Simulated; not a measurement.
**MoS2: response to strain**

Aim: deform MoS2 (zz strain of +1 %) and compute stress, forces and field gradients with LAPW, PAW and all-electron datasets made for the crystal.

Method: DFT LDA, scalar-relativistic.

## (1) The structure to begin with

It takes space group P6_3/mmc (No. 194, hexagonal). Conventional cell: a = 3.161 Å, b = 3.161 Å, c = 12.295 Å, α = 90.00°, β = 90.00°, γ = 120.00°. Around Mo (site symmetry -6m2) lie 6 S at 2.37 Å. S (site symmetry 3m) is surrounded by 3 Mo at 2.37 Å.

Coordinates:

```xyz
6
Lattice="3.1610 0.0000 0.0000 -1.5805 2.7375 0.0000 0.0000 0.0000 12.2950" Properties=species:S:1:pos:R:3 pbc="T T T"
Mo    0.0000    1.8250    3.0737
Mo    1.5805    0.9125    9.2212
S     0.0000    1.8250    7.7151
S     1.5805    0.9125    1.5676
S     0.0000    1.8250   10.7274
S     1.5805    0.9125    4.5799
```

Atoms are numbered in the order of the input: Mo1, Mo2, S3, S4, S5, S6.

## (2) The deformed structure

Space group P6_3/mmc before, P6_3/mmc after.

## (3) LAPW, all electrons

Input file input.yaml:

```yaml
crystal:
  lattice:
    - [3.1610016016, 0.0, 0.0]
    - [-1.5805008008, 2.7375076884, 0.0]
    - [0.0, 0.0, 12.41795]
  atoms:
    - { symbol: Mo, position: [0.3333333333, 0.6666666667, 0.25] }
    - { symbol: Mo, position: [0.6666666667, 0.3333333333, 0.75] }
    - { symbol: S, position: [0.3333333333, 0.6666666667, 0.6275] }
    - { symbol: S, position: [0.6666666667, 0.3333333333, 0.1275] }
    - { symbol: S, position: [0.3333333333, 0.6666666667, 0.8725] }
    - { symbol: S, position: [0.6666666667, 0.3333333333, 0.3725] }
kpoints:
  mp_grid: { grid: [10, 10, 3] }
  band_path:
    path:
      - [0.0, 0.0, 0.0]
      - [0.5, 0.0, 0.0]
      - [0.3333333333, 0.3333333333, 0.0]
      - [0.0, 0.0, 0.0]
      - [0.0, 0.0, 0.5]
      - [0.5, 0.0, 0.5]
      - [0.3333333333, 0.3333333333, 0.5]
      - [0.0, 0.0, 0.5]
      - [0.5, 0.0, 0.5]
    npoints: 5
scf:
  occupations: { method: fermi_dirac, width: 0.03 }
hamiltonian:
  xc: lda
  pseudopotentials: { kind: all_electron, lapw: { basis_error: 0.001 } }
output:
  forces: true
  stress: true
  eigenvalues: true
```

The run is started by

```console
$ dft run input.yaml --threads 2 --pin off --max-ram 8192MiB --backend cpu --events-out ev --progress --plain --runs-dir out
```

Output (excerpt; [...] marks lines left out):

```text
LAPW: plane waves up to 8.407 Å⁻¹, error target 1.0e-3 eV per atom; small_component_spin mean_spin; S in spheres of 1.057 Å, 14 of its electrons in bands, Dirac shells []; Mo in spheres of 1.318 Å, 30 of its electrons in bands, Dirac shells []
[...]
Pseudopotentials: kind: all_electron
Pseudopotential: Mo, LAPW, valence charge 30, Koelling and Harmon's equation, gaussian nucleus
Pseudopotential: S, LAPW, valence charge 14, Koelling and Harmon's equation, gaussian nucleus
Functional definition: SPW92
[...]
Crystal: 6 atoms, lattice volume = 107.456 Å³
Basis set: ecut = 269.2983344301202 eV, 1071 PW (Γ), exchange–correlation at level 2
Bands: 70, of which v1, the nominal top of the filled ones, is band 58 counted from 1 (57 counted from 0)
Symmetry: 24 space group operations
Space group: P63/mmc (ITA 194), of the structure as read, at distance tolerance 4.8e-5 Å
k-points: 28 of 300
[...]
SCF iter   1: F=—  HF=-263459.153592 eV  |F-HF|=—  |Δ(HF+E_count)|=         —  Δρ=6.34e-2  dr2=5.65e0  ethr=4.87e-3  ⟨swp⟩=2.0  Hψ=13046  notcnv=0
[...]
the basis was enlarged: its passes take 158.0 KiB over the memory plan, 2 of 2 planned eigensolver slots
[...]
SCF iter  10: F=-263456.415920 eV  HF=-263456.415920 eV  |F-HF|=1.27e-8  |Δ(HF+E_count)|=   7.51e-8  Δρ=3.24e-6  dr2=1.39e-8  ethr=2.98e-10  ⟨swp⟩=2.1  Hψ=5495  notcnv=0
[...]
NSCF: frozen V_eff on 41 k-points
SCF converged after 10 iterations
Free energy (F): -263456.415920 eV
[...]
E sigma→0 (E₀):  -263456.415920 eV
Fermi energy:    12.442658 eV
[...]
--- Forces (eV/Å), atoms counted from 1 ---
  atom   1  Mo     0.00000000    -0.00000000     0.00000000
  atom   2  Mo     0.00000000     0.00000000     0.00000000
  atom   3  S      0.00000000    -0.00000000    -0.43988075
  atom   4  S     -0.00000000     0.00000000    -0.43988075
  atom   5  S      0.00000000    -0.00000000     0.43988075
  atom   6  S      0.00000000     0.00000000     0.43988075
[...]
--- Stress (GPa, compression-positive) ---
       -2.233746       0.000000       0.000000
        0.000000      -2.233746       0.000000
        0.000000       0.000000       2.736761
  P = ⅓ Tr σ = -0.5769 GPa (-5.769 kbar)
--- Band table (eV; the first three rows and the last of 28) ---
[...]
```

Run time: 31 s. Hardware: 2 threads of Intel Xeon Platinum 8375C at 2.90GHz (Ice Lake), shared host; peak memory 0.65 GiB.

Result: pressure -0.58 GPa; gap 0.82 eV, indirect from Γ to K; largest force 0.440 eV/Å.

## (4) PAW on the default files

input.yaml: that of step 3 with these lines changed.

```diff
@@ -14,14 +14,2 @@
   mp_grid: { grid: [10, 10, 3] }
-  band_path:
-    path:
-      - [0.0, 0.0, 0.0]
-      - [0.5, 0.0, 0.0]
-      - [0.3333333333, 0.3333333333, 0.0]
-      - [0.0, 0.0, 0.0]
-      - [0.0, 0.0, 0.5]
-      - [0.5, 0.0, 0.5]
-      - [0.3333333333, 0.3333333333, 0.5]
-      - [0.0, 0.0, 0.5]
-      - [0.5, 0.0, 0.5]
-    npoints: 5
 scf:
@@ -30,3 +18,3 @@
   xc: lda
-  pseudopotentials: { kind: all_electron, lapw: { basis_error: 0.001 } }
+  pseudopotentials: { kind: paw }
 output:
@@ -35 +23,6 @@
   eigenvalues: true
+  efg: { contact_densities: true }
+  write_density: true
+  write_potential: true
+  elf: true
+  volumetric_format: npy
```

The run is started by

```console
$ dft run input.yaml --threads 2 --pin off --max-ram 8192MiB --backend cpu --events-out ev --progress --plain --runs-dir out
```

Output:

```text
Mo: output.efg is read without spin–orbit coupling, which moves field gradients at and beside such atoms by some per cent and up to a factor of two; PAW files take it under magnetization.noncollinear and magnetization.spin_orbit
Engine: dft
Pseudopotentials: kind: paw
Pseudopotential: Mo, paw, valence charge 14, recommended cutoff 420 eV (normal)
Pseudopotential: S, paw, valence charge 6, recommended cutoff 420 eV (normal)
Functional definition: SPW92
  exchange = slater_x
  correlation = pw_c
Crystal: 6 atoms, lattice volume = 107.456 Å³
Basis set: ecut = 420 eV, 2069 PW (Γ)
Bands: 32, of which v1, the nominal top of the filled ones, is band 26 counted from 1 (25 counted from 0)
Symmetry: 24 space group operations
Space group: P63/mmc (ITA 194), of the structure as read, at distance tolerance 4.8e-5 Å
k-points: 28 of 300
Non-local potential: Mo, projectors of the file, l = 0: 3, l = 1: 2, l = 2: 2, l = 3: 1
Non-local potential: S, projectors of the file, l = 0: 2, l = 1: 2, l = 2: 2
PAW form: soft (Blöchl's): semilocal exchange-correlation on the pseudo side does not see the compensation charge
PAW frozen core: Mo, regenerated for the run's functional, and the local potential with it (the file was generated under x = pbe(κ = 0.804, μ = 0.2195149727645171), c = pbe(β = 0.06672455060314922))
PAW frozen core: S, regenerated for the run's functional, and the local potential with it (the file was generated under x = pbe(κ = 0.804, μ = 0.2195149727645171), c = pbe(β = 0.06672455060314922))
PAW one-centre angular grid: Mo, 590 points (default); XC on 64 Gauss nodes
PAW one-centre angular grid: S, 110 points (default); XC on 64 Gauss nodes
Initial density: superposition of atomic densities (neutral atoms: chi_scale 0, normalization atom), corrected by the library's trained network
Initial wavefunctions: pseudopotential atomic-orbital guess
Functional: x = slater, c = lda
SCF iter   1: F=—  HF=-13169.717934 eV  |F-HF|=—  |Δ(HF+E_count)|=         —  Δρ=7.83e-3  dr2=3.93e-2  ethr=1.77e-3  ⟨swp⟩=7.0  Hψ=3969  notcnv=0
preconditioner: auto → Resta (q_TF=auto, 2.417 Å⁻¹)  ε∞=8.5  [insulator: Δε(μ)=0.919 eV  Ē_g=7.854 eV  σ=0.030 eV  W_gap=1.00  n_scr=26 (ndim 8)  ℏωp=21.5 eV  f_vac=0.026  D(μ)=0.00/eV (n_scr^D=0)  ε∞_Penn≈8.5]
SCF iter   2: F=—  HF=-13169.717067 eV  |F-HF|=—  |Δ(HF+E_count)|=   8.68e-4  Δρ=4.22e-3  dr2=6.95e-3  ethr=7.55e-5  ⟨swp⟩=2.5  Hψ=1718  notcnv=0  defer=33
SCF iter   3: F=—  HF=-13169.717279 eV  |F-HF|=—  |Δ(HF+E_count)|=   2.12e-4  Δρ=2.06e-3  dr2=2.04e-3  ethr=1.34e-5  ⟨swp⟩=1.9  Hψ=1012  notcnv=0  defer=33
SCF iter   4: F=—  HF=-13169.717328 eV  |F-HF|=—  |Δ(HF+E_count)|=   4.98e-5  Δρ=1.98e-4  dr2=1.39e-4  ethr=3.91e-6  ⟨swp⟩=2.2  Hψ=1271  notcnv=0  defer=33
SCF iter   5: F=—  HF=-13169.717319 eV  |F-HF|=—  |Δ(HF+E_count)|=   9.11e-6  Δρ=5.17e-5  dr2=3.41e-6  ethr=2.67e-7  ⟨swp⟩=2.0  Hψ=1229  notcnv=0  defer=33
SCF iter   6: F=—  HF=-13169.717321 eV  |F-HF|=—  |Δ(HF+E_count)|=   1.63e-6  Δρ=1.38e-5  dr2=3.42e-7  ethr=6.57e-9  ⟨swp⟩=2.0  Hψ=1281  notcnv=0  defer=33
SCF iter   7: F=-13169.717321 eV  HF=-13169.717321 eV  |F-HF|=2.18e-9  |Δ(HF+E_count)|=   7.95e-8  Δρ=2.94e-6  dr2=9.63e-9  ethr=1.92e-10  ⟨swp⟩=12.8  Hψ=6220  notcnv=0
SCF 1 converged in 7 iterations: F = -13169.717321 eV  dr2 = 9.63e-9
SCF converged after 7 iterations
Free energy (F): -13169.717321 eV
Harris-Foulkes:  -13169.717321 eV  (|F-HF|=2.18e-9)
Internal energy: -13169.717321 eV  (E = F + TS)
E sigma→0 (E₀):  -13169.717321 eV
Fermi energy:    11.122864 eV
--- Per-component energies (eV) ---
  E_band       = -329.196106
  E_kinetic    = 1318.588003
  E_local      = -4137.702913  (includes V_loc(G=0)·N_el)
  E_nonlocal   = 412.781588
  E_hartree    = 1603.113326
  E_xc         = -753.279262
  E_vxc        = -812.682469  (∫ρ·V_xc dr)
  E_paw        = -8453.787553  (= ΣΔE_a)
  E_vpaw       = -316.409334  (= ΣTr[D̂ρ^β])
  E_aug_tail   = 0.000035  (compensation charges beyond the density's cutoff)
  E_ewald      = -3160.988967
  E_core_change = 1.558423  (= ΣΔE_core)
  E_smearing   = -0.000000  (= −TS)
  E_closure    = 0.000000  (closes the sum)
  Σ components = -13169.717321   (vs F -13169.717321, Δ=0.00e0)
--- Forces (eV/Å), atoms counted from 1 ---
  atom   1  Mo     0.00000000    -0.00000000     0.00000000
  atom   2  Mo     0.00000000     0.00000000     0.00000000
  atom   3  S      0.00000000     0.00000000    -0.43478241
  atom   4  S      0.00000000    -0.00000000    -0.43478241
  atom   5  S      0.00000000     0.00000000     0.43478241
  atom   6  S     -0.00000000    -0.00000000     0.43478241
  max |Σ_I F_I| component: 1.67e-16 eV/Å
--- Stress (GPa, compression-positive) ---
       -2.290232      -0.000000       0.000000
        0.000000      -2.290232       0.000000
        0.000000       0.000000       2.683143
  P = ⅓ Tr σ = -0.6324 GPa (-6.324 kbar)
--- PAW observables at the nuclei: V_zz in 10²¹ V/m², potentials from the cell's mean, atoms counted from 1 ---
  atom   1  Mo V_zz =    -8.804931   η = 0.0000   by run symmetry: allowed
            electrostatic potential = -6351.367800 V   contact ρ = 592713.336649 e/Å³
  atom   2  Mo V_zz =    -8.804931   η = 0.0000   by run symmetry: allowed
            electrostatic potential = -6351.367800 V   contact ρ = 592713.336649 e/Å³
  atom   3  S  V_zz =    -6.077225   η = 0.0000   by run symmetry: allowed
            electrostatic potential = -1636.811273 V   contact ρ = 19607.520418 e/Å³
  atom   4  S  V_zz =    -6.077225   η = 0.0000   by run symmetry: allowed
            electrostatic potential = -1636.811273 V   contact ρ = 19607.520418 e/Å³
  atom   5  S  V_zz =    -6.077225   η = 0.0000   by run symmetry: allowed
            electrostatic potential = -1636.811273 V   contact ρ = 19607.520418 e/Å³
  atom   6  S  V_zz =    -6.077225   η = 0.0000   by run symmetry: allowed
            electrostatic potential = -1636.811273 V   contact ρ = 19607.520418 e/Å³
--- Band table (eV; the first three rows and the last of 28) ---
  k-point 0: bands = ["-50.7533", "-50.7533", "-24.9881", "-24.9880", "-24.7537", "-24.7537", "-24.7537", "-24.7537", "-4.4410", "-4.2389", "-3.0347", "-2.6758", "3.6405", "4.5362", "7.0591", "7.0591", "7.0678", "7.0678", "7.2461", "8.2418", "8.2418", "8.2748", "8.2748", "9.3880", "9.5446", "10.7008", "12.7382", "12.7382", "12.7540", "12.7540", "13.0475", "13.0475"]
  k-point 1: bands = ["-50.7533", "-50.7533", "-24.9881", "-24.9881", "-24.7537", "-24.7537", "-24.7537", "-24.7537", "-4.3977", "-4.2981", "-2.9380", "-2.7600", "3.8262", "4.2613", "7.0612", "7.0612", "7.0655", "7.0655", "7.6714", "8.2500", "8.2500", "8.2666", "8.2666", "8.5551", "10.1709", "10.5743", "12.7399", "12.7399", "12.7474", "12.7474", "13.0842", "13.0842"]
  k-point 2: bands = ["-50.7493", "-50.7493", "-24.9800", "-24.9799", "-24.7946", "-24.7946", "-24.7629", "-24.7629", "-4.2856", "-4.0851", "-2.9699", "-2.6274", "3.8100", "4.6983", "6.7419", "6.7595", "6.8697", "7.2195", "7.2339", "7.7303", "8.0044", "8.0424", "8.4820", "9.5445", "9.5830", "10.4046", "12.5582", "12.6296", "12.6913", "12.8556", "12.9027", "12.9906"]
  k-point 27: bands = ["-50.7062", "-50.7062", "-25.0856", "-25.0856", "-24.9912", "-24.9912", "-24.8933", "-24.8933", "-2.1536", "-2.1350", "-2.0243", "-2.0057", "4.3066", "4.3670", "4.8677", "4.9394", "5.9269", "5.9653", "6.2345", "6.3147", "6.9143", "7.0713", "7.8954", "8.0487", "9.6721", "9.7376", "11.6659", "11.6896", "12.8310", "13.2171", "13.4723", "13.5152"]
```

Wall time 5.6 s (2 threads of Intel Xeon Platinum 8375C at 2.90GHz (Ice Lake), shared host); peak memory 0.49 GiB.

Result: pressure -0.63 GPa; gap on the k mesh 0.92 eV; largest force 0.435 eV/Å; Vzz Mo1 -8.80 (η = 0.00), S3 -6.08 (η = 0.00) (10²¹ V/m²).

Density in a lattice plane of the grid's cell (edges 3.16 and 12.42 Å, at 0.333 of the third edge), which holds Mo and S.

Ten even steps from '0' (0.03 e/Å³) to '9' (6.51 e/Å³):
```
000000
000000
000000
000252
000796
000252
000000
000000
000000
000000
000000
000111
000101
000010
010000
000010
000101
000111
000000
000000
```
Columns run along the first of these edges and rows up along the second, over one cell in 6 and 20 even steps from the bottom left corner. Atoms in the plane (fractional): Mo at (0.67, 0.75), S at (0.67, 0.13), S at (0.67, 0.37).

ELF in the same plane.

Values, 12 rows by 6 columns:
```
0.63 0.76 0.61 0.20 0.07 0.18
0.58 0.70 0.57 0.24 0.28 0.24
0.22 0.27 0.25 0.75 0.36 0.73
0.59 0.71 0.58 0.23 0.25 0.23
0.63 0.76 0.61 0.20 0.07 0.18
0.04 0.05 0.04 0.14 0.29 0.14
0.63 0.09 0.61 0.89 0.88 0.89
0.59 0.16 0.58 0.80 0.50 0.79
0.22 0.42 0.25 0.18 0.19 0.18
0.58 0.16 0.57 0.79 0.47 0.78
0.63 0.09 0.61 0.89 0.86 0.89
0.03 0.04 0.03 0.10 0.25 0.10
```
Columns run along the first of these edges and rows up along the second, over one cell in 6 and 12 even steps from the bottom left corner. Atoms in the plane (fractional): Mo at (0.67, 0.75), S at (0.67, 0.13), S at (0.67, 0.37).

Both are smooth fields of the valence electrons: close to the nuclei they are not physical.

Maxima of ELF outside the ion cores: 0.96 beside S, off the lines to its neighbours, 0.9 Å from S; 0.86 on the S–Mo line, 0.8 Å from S.

(Part 1 of 2 ends here.)
